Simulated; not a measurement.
# C₇H₁₀: one molecule under many settings, part 2 of 2

Gaussian basis; the settings change from run to run.

### Step 6. PBE-QIDH/def2-SVPD

Options: multiplicity 3.

in.yaml

```yaml
crystal:
  periodic: [false, false, false]
  atoms:
    - {symbol: C, position_ang: [1.900044, -1.824718, -0.490615]}
    - {symbol: C, position_ang: [0.563965, -1.482102, 0.072614]}
    - {symbol: C, position_ang: [0.002129, -0.270589, 0.101335]}
    - {symbol: C, position_ang: [0.540855, 0.980096, -0.414144]}
    - {symbol: C, position_ang: [-0.340105, 1.976699, -0.293030]}
    - {symbol: C, position_ang: [-1.628649, 1.522786, 0.320015]}
    - {symbol: C, position_ang: [-1.355541, 0.053995, 0.694789]}
    - {symbol: H, position_ang: [1.812214, -2.570847, -1.287703]}
    - {symbol: H, position_ang: [2.412481, -0.955649, -0.904342]}
    - {symbol: H, position_ang: [2.549978, -2.263144, 0.274495]}
    - {symbol: H, position_ang: [0.001316, -2.310116, 0.499802]}
    - {symbol: H, position_ang: [1.526317, 1.081221, -0.850218]}
    - {symbol: H, position_ang: [-0.170176, 2.996898, -0.616771]}
    - {symbol: H, position_ang: [-2.453086, 1.619580, -0.396426]}
    - {symbol: H, position_ang: [-1.907661, 2.131908, 1.185639]}
    - {symbol: H, position_ang: [-1.324610, -0.065653, 1.781245]}
    - {symbol: H, position_ang: [-2.129480, -0.620375, 0.323322]}
basis:
  gaussian: {orbitals: def2-SVPD}
magnetization: {spin_polarized: true, initial_magnetization: 2}
hamiltonian: {xc: {name: PBE-QIDH}}
```

On the command line:

```console
$ dft run in.yaml --threads 2 --pin off --events-out ev --progress --plain --max-ram 32768MiB --backend cpu
```

The log of the run:

```text
Functional definition: PBE-QIDH
  name "PBE-QIDH"
  cite "Brémond, Sancho-García, Pérez-Jiménez & Adamo, J. Chem. Phys. 141, 031101 (2014) doi:10.1063/1.4890314"
  cite "Perdew, Burke & Ernzerhof, Phys. Rev. Lett. 77, 3865 (1996) doi:10.1103/PhysRevLett.77.3865"
  parameter a = 3^(-1/3)
  parameter c = 1/3
  exchange = (1 - a)*pbe_x + a*exact_x
  correlation = (1 - c)*pbe_c + c*(mp2_os + mp2_ss)
2204 factors; integrals over basis functions are off by at most 1.0e-3 eV
mean field evaluation 1: about -7386.4784 eV, gradient 2.9e1 eV
mean field evaluation 2: about -7386.5329 eV, gradient 2.9e1 eV
mean field evaluation 4: about -7391.3676 eV, gradient 3.5e0 eV
mean field evaluation 8: about -7391.4913 eV, gradient 7.6e-1 eV
mean field evaluation 16: about -7391.5062 eV, gradient 1.4e-1 eV
mean field evaluation 32: about -7391.4690 eV, gradient 3.5e-1 eV
mean field -7391.52723033 eV, -271.6336155574 hartree, gradient 2.2e-6 eV, S^2 2.049269; 2 other end points of the search recorded, 0 dependent functions left out
7 core orbitals not correlated: weight in the atoms' cores, before any rotation towards them, 1.000 or more for the frozen orbitals, at most 0.000 for the correlated occupied ones
reference -7391.52724605 eV, -271.6336161353 hartree; 20, 18 occupied and 193, 195 virtual orbitals, 2204 factors
second order -29.42159250 eV of doubles, -0.00000000 eV of singles
Total energy: -7401.33444355 eV, -271.9940239960 hartree
```

Run time: 30 s. Hardware: 2 threads of AMD EPYC 7R13, shared host; peak memory 1 GiB.

⟨S²⟩ 2.049.

### Step 7. wB97M-V/x2c-TZVPPall

This run has a point charge of -1.00 e beside it.

in.yaml, as its differences from that of step 6:

```diff
@@ -21,4 +21,3 @@
 basis:
-  gaussian: {orbitals: def2-SVPD}
-magnetization: {spin_polarized: true, initial_magnetization: 2}
-hamiltonian: {xc: {name: PBE-QIDH}}
+  gaussian: {orbitals: x2c-TZVPPall, point_charges: [{charge: -1.00, position_ang: [6.535, -0.582, -0.764]}]}
+hamiltonian: {xc: {name: wB97M-V}}
```

On the command line:

```console
$ dft run in.yaml --threads 2 --pin off --events-out ev --progress --plain --max-ram 32768MiB --backend cuda --devices 0, --max-vram 18GiB
```

The log of the run:

```text
Functional definition: wB97M-V
  name "wB97M-V"
  cite "Mardirossian & Head-Gordon, J. Chem. Phys. 144, 214110 (2016) doi:10.1063/1.4952647"
  cite "Becke, J. Chem. Phys. 107, 8554 (1997) doi:10.1063/1.475007"
  cite "Vydrov & Van Voorhis, J. Chem. Phys. 133, 244103 (2010) doi:10.1063/1.3521275"
  # Of w^i u^j: cxij and so on, Table III.
  parameter omega = 0.3/bohr
  parameter cx = 0.15
  parameter cx01 = 1.007
  parameter cx10 = 0.259
  parameter css00 = 0.443
  parameter css04 = -1.437
  parameter css10 = -4.535
  parameter css20 = -3.390
  parameter css43 = 4.278
  parameter cos00 = 1.000
  parameter cos10 = 1.358
  parameter cos20 = 2.924
  parameter cos21 = -8.812
  parameter cos60 = -1.390
  parameter cos61 = 9.142
  parameter b = 6.0
  parameter c = 0.01
  gx(w, u) = 1 - cx + cx01*u + cx10*w
  gss(w, u) = css00 + css04*u^4 + css10*w + css20*w^2 + css43*w^4*u^3
  gos(w, u) = cos00 + cos10*w + (cos20 + cos21*u)*w^2 + (cos60 + cos61*u)*w^6
  exchange = spin_sum(e_x_unif_sr(omega)*gx(b97_w, b97_u_x)) + cx*exact_x_sr(omega) + exact_x_lr(omega)
  correlation = spin_sum(e_c_pw_mod_same_spin*gss(b97_w, b97_u_same))
      + integral(e_c_pw_mod_opposite_spin*gos(b97_w_opposite, b97_u_opposite)) + vv10(b, c)
1850 factors; their error is unknown
483 factors; integrals over basis functions are off by at most 7.7e-6 eV
mean field evaluation 1: about -7415.9932 eV, gradient 5.6e1 eV
mean field evaluation 2: about -7419.4232 eV, gradient 4.1e1 eV
mean field evaluation 4: about -7423.3031 eV, gradient 2.7e0 eV
mean field evaluation 8: about -7423.2985 eV, gradient 1.2e-1 eV
mean field evaluation 16: about -7423.2985 eV, gradient 5.9e-5 eV
mean field -7423.29851046 eV, -272.8011885668 hartree, gradient 5.9e-5 eV, S^2 0.000000; 0 other end points of the search recorded, 0 dependent functions left out
reference -7423.29856756 eV, -272.8011906653 hartree; 26, 26 occupied and 331, 331 virtual orbitals, 1850 factors
Total energy: -7423.29856756 eV, -272.8011906653 hartree
Relativity: scalar
```

Run time: 4.1 s. Hardware: 1 × H100 (card shared with other runs) with 2 threads of AMD EPYC 7R13, shared host; peak host memory 0.97 GiB.

### Step 8. CCSD(T)/def2-mTZVP

Set apart from the defaults: density fitting with cc-pVTZ-jkfit, correlated electrons set to all, high accuracy.

in.yaml, as its differences from that of step 7:

```diff
@@ -21,3 +21,5 @@
 basis:
-  gaussian: {orbitals: x2c-TZVPPall, point_charges: [{charge: -1.00, position_ang: [6.535, -0.582, -0.764]}]}
-hamiltonian: {xc: {name: wB97M-V}}
+  gaussian: {orbitals: def2-mTZVP, fitting: {mean_field: cc-pVTZ-jkfit}}
+hamiltonian: {xc: {name: HF}}
+correlation: {method: ccsd_t, electrons: all}
+accuracy: high
```

Launched as before.

The log of the run:

```text
Functional definition: HF
  name "HF"
  cite "Fock, Z. Phys. 61, 126 (1930) doi:10.1007/BF01340294"
  parent pbe
  exchange = exact_x
  correlation = 0
853 factors; integrals over basis functions are off by at most 1.4e-1 eV
mean field evaluation 1: about -7367.0804 eV, gradient 4.2e1 eV
mean field evaluation 2: about -7371.6238 eV, gradient 1.7e1 eV
mean field evaluation 4: about -7372.4224 eV, gradient 1.4e0 eV
mean field evaluation 8: about -7367.0806 eV, gradient 4.2e1 eV
mean field -7372.42801438 eV, -270.9317323172 hartree, gradient 1.6e-8 eV, S^2 0.000000; 0 other end points of the search recorded, 0 dependent functions left out; unrestricted orbitals would lower it
mean field evaluation 16: about -7372.4990 eV, gradient 8.8e-2 eV
reference -7372.42801438 eV, -270.9317323172 hartree; 26, 26 occupied and 137, 137 virtual orbitals, 853 factors
second order -28.55878537 eV of doubles, -0.00000000 eV of singles
cycle   1  -29.37787574 eV  change   -8.2e-1 eV  update   1.2e-1
cycle   2  -30.20338194 eV  change   -8.3e-1 eV  update   3.8e-2
cycle   3  -30.36887053 eV  change   -1.7e-1 eV  update   1.7e-2
cycle   4  -30.36908945 eV  change   -2.2e-4 eV  update   5.2e-3
cycle   5  -30.37123449 eV  change   -2.1e-3 eV  update   2.2e-3
cycle   6  -30.37183317 eV  change   -6.0e-4 eV  update   6.1e-4
cycle   7  -30.37148881 eV  change    3.4e-4 eV  update   3.0e-4
cycle   8  -30.37144387 eV  change    4.5e-5 eV  update   1.2e-4
cycle   9  -30.37145498 eV  change   -1.1e-5 eV  update   5.5e-5
cycle  10  -30.37143637 eV  change    1.9e-5 eV  update   1.8e-5
cycle  11  -30.37144456 eV  change   -8.2e-6 eV  update   6.9e-6
cycle  12  -30.37144592 eV  change   -1.4e-6 eV  update   2.0e-6
cycle  13  -30.37144781 eV  change   -1.9e-6 eV  update   5.3e-7
cycle  14  -30.37144840 eV  change   -5.9e-7 eV  update   2.2e-7
cycle  15  -30.37144841 eV  change   -1.5e-8 eV  update   8.5e-8
cycle  16  -30.37146876 eV  change   -2.0e-5 eV  update   7.3e-7
cycle  17  -30.37147132 eV  change   -2.6e-6 eV  update   2.6e-7
cycle  18  -30.37147250 eV  change   -1.2e-6 eV  update   9.4e-8
cycle  19  -30.37147247 eV  change    3.2e-8 eV  update   2.8e-8
cycle  20  -30.37147242 eV  change    5.2e-8 eV  update   7.3e-9
cycle  21  -30.37147242 eV  change   5.3e-10 eV  update   2.2e-9
perturbative correction -1.17583470 eV, -0.0432111282 hartree
Total energy: -7403.97532149 eV, -272.0910744702 hartree
```

It took 4.6 s on 1 × H100 (card shared with other runs) with 2 threads of AMD EPYC 7R13, shared host; peak host memory 0.91 GiB.

T1 0.010.

### Step 9. PBE0-DH/def2-SVP

Options: unrestricted orbitals, a grid of angular degree 47, high accuracy, the search for lower states set to off.

in.yaml, as its differences from that of step 8:

```diff
@@ -21,5 +21,7 @@
 basis:
-  gaussian: {orbitals: def2-mTZVP, fitting: {mean_field: cc-pVTZ-jkfit}}
-hamiltonian: {xc: {name: HF}}
-correlation: {method: ccsd_t, electrons: all}
+  gaussian: {orbitals: def2-SVP, final_grid: {core_spheres: 20, valence_spheres: 16, degree: 47}}
+magnetization: {spin_polarized: true, initial_magnetization: 0}
+hamiltonian: {xc: {name: PBE0-DH}}
 accuracy: high
+scf: {lower_state_search: off}
+output: {forces: true}
```

On the command line:

```console
$ dft run in.yaml --threads 2 --pin off --events-out ev --progress --plain --max-ram 32768MiB --backend cpu
```

The log of the run:

```text
Functional definition: PBE0-DH
  name "PBE0-DH"
  cite "Brémond & Adamo, J. Chem. Phys. 135, 024106 (2011) doi:10.1063/1.3604569"
  cite "Perdew, Burke & Ernzerhof, Phys. Rev. Lett. 77, 3865 (1996) doi:10.1103/PhysRevLett.77.3865"
  parameter a = 1/2
  parameter c = 1/8
  exchange = (1 - a)*pbe_x + a*exact_x
  correlation = (1 - c)*pbe_c + c*(mp2_os + mp2_ss)
these checks for a lower state are left out or cut short: starts, cluster_reference, orbital_swaps, neighbouring_geometries, increment
3741 factors; integrals over basis functions are off by at most 2.1e-8 eV
mean field evaluation 1: about -7397.2779 eV, gradient 3.2e1 eV
mean field evaluation 2: about -7397.2774 eV, gradient 3.2e1 eV
mean field evaluation 4: about -7402.6985 eV, gradient 2.5e0 eV
mean field evaluation 8: about -7402.7293 eV, gradient 5.2e-2 eV
mean field evaluation 16: about -7402.7293 eV, gradient 7.9e-6 eV
mean field -7402.72930081 eV, -272.0452840545 hartree, gradient 8.9e-8 eV, S^2 0.000000; 0 other end points of the search recorded, 0 dependent functions left out
7 core orbitals not correlated: weight in the atoms' cores, before any rotation towards them, 1.000 or more for the frozen orbitals, at most 0.000 for the correlated occupied ones
reference -7402.72930275 eV, -272.0452841260 hartree; 19, 19 occupied and 122, 122 virtual orbitals, 3741 factors
second order -31.94564705 eV of doubles, -0.00000000 eV of singles
the calculation of the forces begins
Total energy: -7406.72250863 eV, -272.1920317354 hartree
Atom 0 at     1.900044    -1.824718    -0.490615 Å, force    -0.117113     0.003180     0.054715 eV/Å
Atom 1 at     0.563965    -1.482102     0.072614 Å, force     0.235899    -0.158662    -0.071961 eV/Å
Atom 2 at     0.002129    -0.270589     0.101335 Å, force    -0.233405     0.150516     0.061402 eV/Å
Atom 3 at     0.540855     0.980096    -0.414144 Å, force     0.097143    -0.076720    -0.008993 eV/Å
Atom 4 at    -0.340105     1.976699    -0.293030 Å, force    -0.224795     0.040545     0.079711 eV/Å
Atom 5 at    -1.628649     1.522786     0.320015 Å, force     0.141830    -0.171635    -0.003956 eV/Å
Atom 6 at    -1.355541     0.053995     0.694789 Å, force     0.086850     0.181945    -0.099142 eV/Å
Atom 7 at     1.812214    -2.570847    -1.287703 Å, force    -0.008919    -0.089072    -0.099343 eV/Å
Atom 8 at     2.412481    -0.955649    -0.904342 Å, force     0.078112     0.115245    -0.059021 eV/Å
Atom 9 at     2.549978    -2.263144     0.274495 Å, force     0.079294    -0.049263     0.090556 eV/Å
Atom 10 at     0.001316    -2.310116     0.499802 Å, force    -0.102452    -0.128784     0.073999 eV/Å
Atom 11 at     1.526317     1.081221    -0.850218 Å, force     0.184181     0.020430    -0.082744 eV/Å
Atom 12 at    -0.170176     2.996898    -0.616771 Å, force     0.042997     0.194278    -0.063532 eV/Å
Atom 13 at    -2.453086     1.619580    -0.396426 Å, force    -0.106993     0.017969    -0.096519 eV/Å
Atom 14 at    -1.907661     2.131908     1.185639 Å, force    -0.041579     0.091081     0.118656 eV/Å
Atom 15 at    -1.324610    -0.065653     1.781245 Å, force     0.006129    -0.029026     0.157719 eV/Å
Atom 16 at    -2.129480    -0.620375     0.323322 Å, force    -0.117178    -0.112028    -0.051547 eV/Å
Dipole moment:    -0.049799     0.038769     0.008643 e Å
Checks for a lower state left out: starts, cluster_reference, orbital_swaps, neighbouring_geometries, increment
```

Run time: 58 s. Hardware: 2 threads of AMD EPYC 7R13, shared host; peak memory 1.3 GiB.

Largest force 0.293 eV/Å, dipole 0.31 D, ⟨S²⟩ 0.000.

### Step 10. The runs in one table

```csv
level,charge,multiplicity,geometry,functions,energy (eV),time
B97/def2-TZVP,0,1,shaken,277,-7421.064,11 s
MP2/def2-SVP,-1,2,shaken,148,-7382.515,5 s
HSE06/aug-cc-pVTZ,0,1,shaken,552,-7409.919,4.4 s
SPW92/x2c-TZVPPall,0,1,relaxed,357,-7357.293,3.2 s
PBE-QIDH/def2-SVPD,0,3,relaxed,220,-7401.334,30 s
wB97M-V/x2c-TZVPPall,0,1,"relaxed, point charge",357,-7423.299,4.1 s
CCSD(T)/def2-mTZVP,0,1,relaxed,163,-7403.975,4.6 s
PBE0-DH/def2-SVP,0,1,relaxed,148,-7406.723,58 s
```

### Step 11. Summary of results

This closing draws on all 2 parts.

| quantity | value |
| --- | --- |
| runs | 8 |
| quickest | SPW92/x2c-TZVPPall, 3.2 s |
| slowest | PBE0-DH/def2-SVP, 58 s |
| spread of total energies, same state and geometry | 49.4 eV |
| dipole, same state and geometry | 0.31 to 0.36 D |

**Reading.** Run time spans a factor of 18, from SPW92/x2c-TZVPPall to PBE0-DH/def2-SVP. The jobs differ in tasks and options as well as level. The totals spread over 49 eV; they can't be compared across methods or bases. At the PBE0-D4/def2-TZVP geometry and in the same state, runs without warnings or point charges leave forces up to 0.64 eV/Å (SPW92/x2c-TZVPPall).
